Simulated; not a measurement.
**HfH (doublet): PBE0, B3LYP over a scan of the distance Hf1–H2, def2-TZVP**

Aim: run HfH (doublet) with these functionals over a scan of the distance Hf1–H2, and hold them against the top wave-function level at the same points.

The runs use an electronic-structure code, Gaussian basis; def2-TZVP, all electrons in the functionals.

To be run: PBE0, B3LYP, at 1.440 Å; 1.632 Å; 1.832 Å; 2.043 Å; 2.232 Å; 2.486 Å; 2.870 Å; 3.428 Å; 4.067 Å; 4.945 Å; 6.261 Å.

35 further runs of the same task are left out: 23 for a known fault of the program, 12 that didn't finish.

### 1 The system

The geometry derives from a PBE0/def2-TZVP stationary point (not a proven minimum). One bond is set to the value named and the two fragments are kept rigid. No spin-orbit coupling is included. Elements past krypton take def2 core potentials.

2 atoms, charge 0, spin multiplicity 2.

Atoms are counted from 1 here; the program's logs count them from 0.

Bond lengths: Hf1–H2 1.832 Å.

No dispersion term is added. B3LYP takes the VWN-RPA correlation.

The geometry shown and the zero of energy belong to the point 1.832 Å. The yardstick, FCI, and other wave-function levels (R restricted, U unrestricted, valence and pair active spaces) come from earlier runs.

### 2 PBE0, 1.440 Å

in.yaml reads:

```yaml
crystal:
  periodic: [false, false, false]
  atoms:
    - {symbol: Hf, position_ang: [0.000000, 0.000000, 0.000000]}
    - {symbol: H, position_ang: [0.000000, 0.000000, 1.440000]}
basis:
  gaussian: {orbitals: def2-TZVP}
magnetization: {spin_polarized: true, initial_magnetization: 1}
hamiltonian: {xc: {name: PBE0}}
output: {orbitals: {seedname: orbitals}}
```

Started as:

```
dft run in.yaml --threads 1 --pin off --events-out ev --progress --plain --max-ram 2393MiB
```

Standard output:

```text
Functional definition: PBE0
  name "PBE0"
  cite "Adamo & Barone, J. Chem. Phys. 110, 6158 (1999) doi:10.1063/1.478522"
  cite "Perdew, Burke & Ernzerhof, Phys. Rev. Lett. 77, 3865 (1996) doi:10.1103/PhysRevLett.77.3865"
  parent pbe
  parameter a = 0.25
  parameter kappa = 0.804
  parameter beta = 0.06672455060314922
  exchange = (1 - a)*pbe_x(kappa = kappa, mu = beta*pi^2/3) + a*exact_x
  correlation = pbe_c(beta = beta)
437 factors; their error is unknown
mean field evaluation 1: about -1315.4339 eV, gradient 1.4e1 eV
mean field evaluation 2: about -1315.7075 eV, gradient 1.4e1 eV
mean field evaluation 4: about -1316.7475 eV, gradient 4.9e-1 eV
mean field evaluation 8: about -1316.7889 eV, gradient 1.3e-1 eV
mean field evaluation 16: about -1316.7960 eV, gradient 5.6e-4 eV
mean field evaluation 32: about -1316.8134 eV, gradient 4.0e-5 eV
mean field evaluation 64: about -1316.8134 eV, gradient 8.1e-6 eV
mean field -1316.81337710 eV, -48.3919990402 hartree, gradient 8.1e-6 eV, S^2 0.994231; 6 other end points of the search recorded, 0 dependent functions left out
reference -1316.81340083 eV, -48.3919999124 hartree; 7, 6 occupied and 39, 40 virtual orbitals, 437 factors
Total energy: -1316.81340083 eV, -48.3919999124 hartree
```

Run time: 6 s. Hardware: 1 thread of Arm Neoverse V2, shared host.

From the report: ⟨S²⟩ of the determinant 0.994 (pure doublet: 0.75).

### 3 PBE0, 1.632 Å

in.yaml: that of step 2 with these lines changed.

```diff
@@ -4,3 +4,3 @@
     - {symbol: Hf, position_ang: [0.000000, 0.000000, 0.000000]}
-    - {symbol: H, position_ang: [0.000000, 0.000000, 1.440000]}
+    - {symbol: H, position_ang: [0.000000, 0.000000, 1.632000]}
 basis:
```

Same command.

Standard output, cut to the lines that bear on the results:

```text
Functional definition: PBE0
  name "PBE0"
  cite "Adamo & Barone, J. Chem. Phys. 110, 6158 (1999) doi:10.1063/1.478522"
  cite "Perdew, Burke & Ernzerhof, Phys. Rev. Lett. 77, 3865 (1996) doi:10.1103/PhysRevLett.77.3865"
  parent pbe
[...]
437 factors; their error is unknown
[...]
mean field -1317.85703809 eV, -48.4303528743 hartree, gradient 4.5e-6 eV, S^2 1.041118; 8 other end points of the search recorded, 0 dependent functions left out
reference -1317.85706319 eV, -48.4303537966 hartree; 7, 6 occupied and 39, 40 virtual orbitals, 437 factors
Total energy: -1317.85706319 eV, -48.4303537966 hartree
```

Wall time 6 s (1 thread of Arm Neoverse V2, shared host).

From the report: ⟨S²⟩ of the determinant 1.041 (pure doublet: 0.75).

### 4 PBE0, 1.832 Å

in.yaml reads:

```yaml
crystal:
  periodic: [false, false, false]
  atoms:
    - {symbol: Hf, position_ang: [0.000000, 0.000000, 0.000000]}
    - {symbol: H, position_ang: [0.000000, 0.000000, 1.831618]}
basis:
  gaussian: {orbitals: def2-TZVP}
magnetization: {spin_polarized: true, initial_magnetization: 1}
hamiltonian: {xc: {name: PBE0}}
output: {forces: true, orbitals: {seedname: orbitals}}
```

Same command.

Standard output, cut to the lines that bear on the results:

```text
Functional definition: PBE0
  name "PBE0"
  cite "Adamo & Barone, J. Chem. Phys. 110, 6158 (1999) doi:10.1063/1.478522"
  cite "Perdew, Burke & Ernzerhof, Phys. Rev. Lett. 77, 3865 (1996) doi:10.1103/PhysRevLett.77.3865"
  parent pbe
[...]
412 factors; integrals over basis functions are off by at most 1.2e-3 eV
[...]
mean field -1318.12028053 eV, -48.4400268556 hartree, gradient 9.6e-7 eV, S^2 1.074271; 7 other end points of the search recorded, 0 dependent functions left out
[...]
reference -1318.12030635 eV, -48.4400278044 hartree; 7, 6 occupied and 39, 40 virtual orbitals, 412 factors
Total energy: -1318.12030635 eV, -48.4400278044 hartree
Atom 0 at     0.000000     0.000000     0.000000 Å, force     0.000000    -0.000000     0.002710 eV/Å
Atom 1 at     0.000000     0.000000     1.831618 Å, force    -0.000000     0.000000    -0.002710 eV/Å
Dipole moment:    -0.046398     0.000000    -0.323505 e Å
```

Wall time 6.5 s (1 thread of Arm Neoverse V2, shared host).

From the report: ⟨S²⟩ of the determinant 1.074 (pure doublet: 0.75).

### 5 PBE0, 2.043 Å

in.yaml reads:

```yaml
crystal:
  periodic: [false, false, false]
  atoms:
    - {symbol: Hf, position_ang: [0.000000, 0.000000, 0.000000]}
    - {symbol: H, position_ang: [0.000000, 0.000000, 2.043000]}
basis:
  gaussian: {orbitals: def2-TZVP}
magnetization: {spin_polarized: true, initial_magnetization: 1}
hamiltonian: {xc: {name: PBE0}}
output: {orbitals: {seedname: orbitals}}
```

The command is unchanged.

Standard output, cut to the lines that bear on the results:

```text
Functional definition: PBE0
  name "PBE0"
  cite "Adamo & Barone, J. Chem. Phys. 110, 6158 (1999) doi:10.1063/1.478522"
  cite "Perdew, Burke & Ernzerhof, Phys. Rev. Lett. 77, 3865 (1996) doi:10.1103/PhysRevLett.77.3865"
  parent pbe
[...]
437 factors; their error is unknown
[...]
mean field -1317.93842558 eV, -48.4333438094 hartree, gradient 6.7e-6 eV, S^2 1.108631; 8 other end points of the search recorded, 0 dependent functions left out
reference -1317.93845155 eV, -48.4333447637 hartree; 7, 6 occupied and 39, 40 virtual orbitals, 437 factors
Total energy: -1317.93845155 eV, -48.4333447637 hartree
```

It took 6 s on 1 thread of Arm Neoverse V2, shared host.

From the report: ⟨S²⟩ of the determinant 1.109 (pure doublet: 0.75).

From 1.832 Å: +4.2 kcal/mol.

### 6 PBE0, 2.232 Å

in.yaml: that of step 5 with these lines changed.

```diff
@@ -4,3 +4,3 @@
     - {symbol: Hf, position_ang: [0.000000, 0.000000, 0.000000]}
-    - {symbol: H, position_ang: [0.000000, 0.000000, 2.043000]}
+    - {symbol: H, position_ang: [0.000000, 0.000000, 2.232000]}
 basis:
```

Launched as before.

Standard output, cut to the lines that bear on the results:

```text
Functional definition: PBE0
  name "PBE0"
  cite "Adamo & Barone, J. Chem. Phys. 110, 6158 (1999) doi:10.1063/1.478522"
  cite "Perdew, Burke & Ernzerhof, Phys. Rev. Lett. 77, 3865 (1996) doi:10.1103/PhysRevLett.77.3865"
  parent pbe
[...]
437 factors; their error is unknown
[...]
mean field -1317.59006156 eV, -48.4205416676 hartree, gradient 7.9e-6 eV, S^2 1.137841; 8 other end points of the search recorded, 0 dependent functions left out
reference -1317.59008708 eV, -48.4205426055 hartree; 7, 6 occupied and 39, 40 virtual orbitals, 437 factors
Total energy: -1317.59008708 eV, -48.4205426055 hartree
```

Run time: 6 s. Hardware: 1 thread of Arm Neoverse V2, shared host.

From the report: ⟨S²⟩ of the determinant 1.138 (pure doublet: 0.75).

From 1.832 Å: +12.2 kcal/mol.

### 7 PBE0, 2.486 Å

in.yaml: that of step 6 with these lines changed.

```diff
@@ -4,3 +4,3 @@
     - {symbol: Hf, position_ang: [0.000000, 0.000000, 0.000000]}
-    - {symbol: H, position_ang: [0.000000, 0.000000, 2.232000]}
+    - {symbol: H, position_ang: [0.000000, 0.000000, 2.486000]}
 basis:
```

Launched as before.

Standard output, cut to the lines that bear on the results:

```text
Functional definition: PBE0
  name "PBE0"
  cite "Adamo & Barone, J. Chem. Phys. 110, 6158 (1999) doi:10.1063/1.478522"
  cite "Perdew, Burke & Ernzerhof, Phys. Rev. Lett. 77, 3865 (1996) doi:10.1103/PhysRevLett.77.3865"
  parent pbe
[...]
437 factors; their error is unknown
[...]
mean field -1317.03047966 eV, -48.3999774121 hartree, gradient 1.0e-5 eV, S^2 1.164057; 8 other end points of the search recorded, 0 dependent functions left out
reference -1317.03050460 eV, -48.3999783287 hartree; 7, 6 occupied and 39, 40 virtual orbitals, 437 factors
Total energy: -1317.03050460 eV, -48.3999783287 hartree
```

It took 6.5 s on 1 thread of Arm Neoverse V2, shared host.

From the report: ⟨S²⟩ of the determinant 1.164 (pure doublet: 0.75).

From 1.832 Å: +25.1 kcal/mol.

### 8 PBE0, 2.870 Å

in.yaml: that of step 7 with these lines changed.

```diff
@@ -4,3 +4,3 @@
     - {symbol: Hf, position_ang: [0.000000, 0.000000, 0.000000]}
-    - {symbol: H, position_ang: [0.000000, 0.000000, 2.486000]}
+    - {symbol: H, position_ang: [0.000000, 0.000000, 2.870000]}
 basis:
```

Same command.

Standard output, cut to the lines that bear on the results:

```text
Functional definition: PBE0
  name "PBE0"
  cite "Adamo & Barone, J. Chem. Phys. 110, 6158 (1999) doi:10.1063/1.478522"
  cite "Perdew, Burke & Ernzerhof, Phys. Rev. Lett. 77, 3865 (1996) doi:10.1103/PhysRevLett.77.3865"
  parent pbe
[...]
437 factors; their error is unknown
[...]
mean field -1316.28190205 eV, -48.3724676923 hartree, gradient 5.4e-6 eV, S^2 1.260895; 9 other end points of the search recorded, 0 dependent functions left out
reference -1316.28192699 eV, -48.3724686088 hartree; 7, 6 occupied and 39, 40 virtual orbitals, 437 factors
Total energy: -1316.28192699 eV, -48.3724686088 hartree
```

Wall time 11 s (1 thread of Arm Neoverse V2, shared host).

From the report: ⟨S²⟩ of the determinant 1.261 (pure doublet: 0.75). The determinant is far from a pure spin state, so its energy mixes those of several spin states (harmless only where they are near-degenerate, as at dissociation).

From 1.832 Å: +42.4 kcal/mol.

Orbitals, density, ELF and potential are computed afterwards from the orbital file.

Frontier orbitals at PBE0/def2-TZVP (alpha spin), with the share of their density that lies nearest to each atom:

```tsv
orbital	energy (eV)	lies on
HOMO	-5.50	Hf1 68 %; H2 32 %
LUMO	-2.48	Hf1 67 %; H2 33 %
```

ELF in a plane through or near 2 of the atoms.

Values, 10 rows by 14 columns:
```
0.00 0.03 0.12 0.23 0.25 0.14 0.03 0.00 0.00 0.00 0.00 0.00 0.00 0.00
0.04 0.24 0.39 0.41 0.38 0.24 0.07 0.03 0.08 0.20 0.13 0.01 0.00 0.00
0.20 0.49 0.42 0.26 0.21 0.14 0.06 0.11 0.42 0.83 0.82 0.31 0.01 0.00
0.62 0.73 0.32 0.06 0.25 0.22 0.04 0.50 0.91 1.00 1.00 0.95 0.20 0.00
0.85 0.87 0.34 0.52 0.77 0.80 0.41 0.80 0.99 1.00 1.00 1.00 0.59 0.00
0.88 0.89 0.39 0.78 0.45 0.58 0.64 0.83 0.99 1.00 1.00 1.00 0.67 0.00
0.77 0.81 0.30 0.16 0.66 0.63 0.14 0.70 0.97 1.00 1.00 0.99 0.41 0.00
0.40 0.62 0.38 0.11 0.12 0.09 0.04 0.26 0.73 0.98 0.99 0.74 0.06 0.00
0.12 0.42 0.43 0.33 0.28 0.18 0.07 0.07 0.28 0.64 0.59 0.14 0.00 0.00
0.01 0.10 0.27 0.38 0.37 0.22 0.06 0.01 0.01 0.02 0.01 0.00 0.00 0.00
```
The map spans 8.1 Å across and 5.2 Å up, centred on the molecule. Atoms in the plane (x, y in Å): Hf1 (-1.4, 0.0), H2 (1.4, 0.0).

log10 of the density (e/Å³) in the same plane.

Ten even steps from '0' (-4.0) to '9' (0.6):
```
1222333333333222111110000000
2233344444443332222221100000
2333444555544433333322210000
2344455555555444444333221000
3344555566655544444443321100
3445556666665555555544332100
3445566788776655666655432210
4455667899987666667665543210
4455678999998766778776543210
4456678997998767788876543210
4456678996998767788876543210
4455678999998766778776543210
4455667899987666677665543210
3445566788776655666655432210
3445556667665555555544332100
3344555566555444444443321000
2344455555555444444433221000
2333444555544433333322210000
2233344444443332222211100000
1222333333333222111110000000
```
The map spans 8.1 Å across and 5.2 Å up, centred on the molecule. Atoms in the plane (x, y in Å): Hf1 (-1.4, 0.0), H2 (1.4, 0.0).

On the surface of density 0.002 e/bohr³ the electrostatic potential runs from -1.19 to 1.57 V.

The spin density lies nearest to Hf1 78 %; H2 22 % (beta excess).

### 9 PBE0, 3.428 Å

in.yaml reads:

```yaml
crystal:
  periodic: [false, false, false]
  atoms:
    - {symbol: Hf, position_ang: [0.000000, 0.000000, 0.000000]}
    - {symbol: H, position_ang: [0.000000, 0.000000, 3.428000]}
basis:
  gaussian: {orbitals: def2-TZVP}
magnetization: {spin_polarized: true, initial_magnetization: 1}
hamiltonian: {xc: {name: PBE0}}
output: {forces: true, orbitals: {seedname: orbitals}}
```

The command is unchanged.

Standard output, cut to the lines that bear on the results:

```text
Functional definition: PBE0
  name "PBE0"
  cite "Adamo & Barone, J. Chem. Phys. 110, 6158 (1999) doi:10.1063/1.478522"
  cite "Perdew, Burke & Ernzerhof, Phys. Rev. Lett. 77, 3865 (1996) doi:10.1103/PhysRevLett.77.3865"
  parent pbe
[...]
410 factors; integrals over basis functions are off by at most 3.3e-4 eV
[...]
mean field -1315.70612988 eV, -48.3513084553 hartree, gradient 2.3e-8 eV, S^2 1.567912; 14 other end points of the search recorded, 0 dependent functions left out
[...]
reference -1315.70615553 eV, -48.3513093982 hartree; 7, 6 occupied and 39, 40 virtual orbitals, 410 factors
Total energy: -1315.70615553 eV, -48.3513093982 hartree
Atom 0 at     0.000000     0.000000     0.000000 Å, force    -0.000000    -0.000000     0.579183 eV/Å
Atom 1 at     0.000000     0.000000     3.428000 Å, force     0.000000     0.000000    -0.579183 eV/Å
Dipole moment:    -0.000000    -0.000000    -0.427889 e Å
```

Run time: 15 s. Hardware: 1 thread of Arm Neoverse V2, shared host.

From the report: ⟨S²⟩ of the determinant 1.568 (pure doublet: 0.75). The determinant is far from a pure spin state, so its energy mixes those of several spin states (harmless only where they are near-degenerate, as at dissociation).

From 1.832 Å: +55.7 kcal/mol.

### 10 PBE0, 4.067 Å

in.yaml reads:

```yaml
crystal:
  periodic: [false, false, false]
  atoms:
    - {symbol: Hf, position_ang: [0.000000, 0.000000, 0.000000]}
    - {symbol: H, position_ang: [0.000000, 0.000000, 4.067000]}
basis:
  gaussian: {orbitals: def2-TZVP}
magnetization: {spin_polarized: true, initial_magnetization: 1}
hamiltonian: {xc: {name: PBE0}}
output: {orbitals: {seedname: orbitals}}
```

Same command.

Standard output, cut to the lines that bear on the results:

```text
Functional definition: PBE0
  name "PBE0"
  cite "Adamo & Barone, J. Chem. Phys. 110, 6158 (1999) doi:10.1063/1.478522"
  cite "Perdew, Burke & Ernzerhof, Phys. Rev. Lett. 77, 3865 (1996) doi:10.1103/PhysRevLett.77.3865"
  parent pbe
[...]
437 factors; their error is unknown
[...]
mean field -1315.52451275 eV, -48.3446341490 hartree, gradient 1.4e-6 eV, S^2 1.727513; 11 other end points of the search recorded, 0 dependent functions left out
reference -1315.52453815 eV, -48.3446350826 hartree; 7, 6 occupied and 39, 40 virtual orbitals, 437 factors
Total energy: -1315.52453815 eV, -48.3446350826 hartree
```

It took 16 s on 1 thread of Arm Neoverse V2, shared host.

From the report: ⟨S²⟩ of the determinant 1.728 (pure doublet: 0.75). The determinant is far from a pure spin state, so its energy mixes those of several spin states (harmless only where they are near-degenerate, as at dissociation).

From 1.832 Å: +59.9 kcal/mol.

The fields below are evaluated on a grid from the run's orbitals.

Frontier orbitals at PBE0/def2-TZVP (alpha spin), with the share of their density that lies nearest to each atom:

```tsv
orbital	energy (eV)	lies on
HOMO-1	-4.53	Hf1 100 %
HOMO	-4.53	Hf1 95 %
LUMO	-1.71	H2 74 %; Hf1 26 %
```

ELF in a plane through or near 2 of the atoms.

Ten even steps from '0' (0.00) to '9' (1.00):
```
0001368998621000000000000000
0012489999842000000000000000
0023589999842100000000000000
0133478998743200000232100000
1233457887533210002565300000
3443224664323410026999830000
5764213663124520059999971000
7886325885236730089999994000
9997557777657830199999997100
9998678418868940199999998100
9998788418878940199999998100
9997557778657830199999997100
7886325785236730089999994000
5764213664124520059999972000
3443224664323410026999830000
1233457887533210002565300000
0133478998643200001243100000
0023589999842100000000000000
0012489999842000000000000000
0001378998621000000000000000
```
The map spans 9.3 Å across and 5.2 Å up, centred on the molecule. Atoms in the plane (x, y in Å): Hf1 (-2.0, 0.0), H2 (2.0, 0.0).

On the surface of density 0.002 e/bohr³ the electrostatic potential runs from 0.01 to 1.03 V.

The spin density lies nearest to Hf1 67 %; H2 33 % (beta excess).

### 11 PBE0, 4.945 Å

in.yaml: that of step 10 with these lines changed.

```diff
@@ -4,3 +4,3 @@
     - {symbol: Hf, position_ang: [0.000000, 0.000000, 0.000000]}
-    - {symbol: H, position_ang: [0.000000, 0.000000, 4.067000]}
+    - {symbol: H, position_ang: [0.000000, 0.000000, 4.945000]}
 basis:
```

Same command.

Standard output, cut to the lines that bear on the results:

```text
Functional definition: PBE0
  name "PBE0"
  cite "Adamo & Barone, J. Chem. Phys. 110, 6158 (1999) doi:10.1063/1.478522"
  cite "Perdew, Burke & Ernzerhof, Phys. Rev. Lett. 77, 3865 (1996) doi:10.1103/PhysRevLett.77.3865"
  parent pbe
[...]
437 factors; their error is unknown
[...]
mean field -1315.49944531 eV, -48.3437129377 hartree, gradient 4.7e-6 eV, S^2 1.752034; 9 other end points of the search recorded, 0 dependent functions left out
reference -1315.49947274 eV, -48.3437139455 hartree; 7, 6 occupied and 39, 40 virtual orbitals, 437 factors
Total energy: -1315.49947274 eV, -48.3437139455 hartree
```

It took 19 s on 1 thread of Arm Neoverse V2, shared host.

From the report: ⟨S²⟩ of the determinant 1.752 (pure doublet: 0.75). The determinant is far from a pure spin state, so its energy mixes those of several spin states (harmless only where they are near-degenerate, as at dissociation).

From 1.832 Å: +60.4 kcal/mol.

### 12 PBE0, 6.261 Å

in.yaml: that of step 11 with these lines changed.

```diff
@@ -4,3 +4,3 @@
     - {symbol: Hf, position_ang: [0.000000, 0.000000, 0.000000]}
-    - {symbol: H, position_ang: [0.000000, 0.000000, 4.945000]}
+    - {symbol: H, position_ang: [0.000000, 0.000000, 6.261000]}
 basis:
```

Same command.

Standard output, cut to the lines that bear on the results:

```text
Functional definition: PBE0
  name "PBE0"
  cite "Adamo & Barone, J. Chem. Phys. 110, 6158 (1999) doi:10.1063/1.478522"
  cite "Perdew, Burke & Ernzerhof, Phys. Rev. Lett. 77, 3865 (1996) doi:10.1103/PhysRevLett.77.3865"
  parent pbe
[...]
437 factors; their error is unknown
[...]
mean field -1315.49616014 eV, -48.3435922097 hartree, gradient 3.2e-6 eV, S^2 1.753537; 19 other end points of the search recorded, 0 dependent functions left out
reference -1315.49619041 eV, -48.3435933223 hartree; 7, 6 occupied and 39, 40 virtual orbitals, 437 factors
Total energy: -1315.49619041 eV, -48.3435933223 hartree
```

It took 64 s on 1 thread of Arm Neoverse V2, shared host.

From the report: ⟨S²⟩ of the determinant 1.754 (pure doublet: 0.75). The determinant is far from a pure spin state, so its energy mixes those of several spin states (harmless only where they are near-degenerate, as at dissociation).

From 1.832 Å: +60.5 kcal/mol.

### 13 B3LYP, 1.440 Å

in.yaml reads:

```yaml
crystal:
  periodic: [false, false, false]
  atoms:
    - {symbol: Hf, position_ang: [0.000000, 0.000000, 0.000000]}
    - {symbol: H, position_ang: [0.000000, 0.000000, 1.440000]}
basis:
  gaussian: {orbitals: def2-TZVP}
magnetization: {spin_polarized: true, initial_magnetization: 1}
hamiltonian: {xc: {name: B3LYP}}
```

Same command.

Standard output, cut to the lines that bear on the results:

```text
Functional definition: B3LYP
  name "B3LYP"
  cite "Stephens, Devlin, Chabalowski & Frisch, J. Phys. Chem. 98, 11623 (1994) doi:10.1021/j100096a001"
  cite "Becke, Phys. Rev. A 38, 3098 (1988) doi:10.1103/PhysRevA.38.3098"
  cite "Lee, Yang & Parr, Phys. Rev. B 37, 785 (1988) doi:10.1103/PhysRevB.37.785"
  cite "Vosko, Wilk & Nusair, Can. J. Phys. 58, 1200 (1980) doi:10.1139/p80-159"
[...]
417 factors; their error is unknown
[...]
mean field -1317.93467109 eV, -48.4332058343 hartree, gradient 3.5e-6 eV, S^2 0.835143; 7 other end points of the search recorded, 0 dependent functions left out
reference -1317.93483600 eV, -48.4332118948 hartree; 7, 6 occupied and 39, 40 virtual orbitals, 417 factors
Total energy: -1317.93483600 eV, -48.4332118948 hartree
```

Wall time 6 s (1 thread of Arm Neoverse V2, shared host).

From the report: ⟨S²⟩ of the determinant 0.835 (pure doublet: 0.75).

### 14 B3LYP, 1.632 Å

in.yaml: that of step 13 with these lines changed.

```diff
@@ -4,3 +4,3 @@
     - {symbol: Hf, position_ang: [0.000000, 0.000000, 0.000000]}
-    - {symbol: H, position_ang: [0.000000, 0.000000, 1.440000]}
+    - {symbol: H, position_ang: [0.000000, 0.000000, 1.632000]}
 basis:
```

Launched as before.

Standard output, cut to the lines that bear on the results:

```text
Functional definition: B3LYP
  name "B3LYP"
  cite "Stephens, Devlin, Chabalowski & Frisch, J. Phys. Chem. 98, 11623 (1994) doi:10.1021/j100096a001"
  cite "Becke, Phys. Rev. A 38, 3098 (1988) doi:10.1103/PhysRevA.38.3098"
  cite "Lee, Yang & Parr, Phys. Rev. B 37, 785 (1988) doi:10.1103/PhysRevB.37.785"
  cite "Vosko, Wilk & Nusair, Can. J. Phys. 58, 1200 (1980) doi:10.1139/p80-159"
[...]
417 factors; their error is unknown
[...]
mean field -1319.00109954 eV, -48.4723963571 hartree, gradient 8.3e-6 eV, S^2 0.774039; 7 other end points of the search recorded, 0 dependent functions left out
reference -1319.00127076 eV, -48.4724026494 hartree; 7, 6 occupied and 39, 40 virtual orbitals, 417 factors
Total energy: -1319.00127076 eV, -48.4724026494 hartree
```

It took 7 s on 1 thread of Arm Neoverse V2, shared host.

From the report: ⟨S²⟩ of the determinant 0.774 (pure doublet: 0.75).

[end of part 1 of 2]
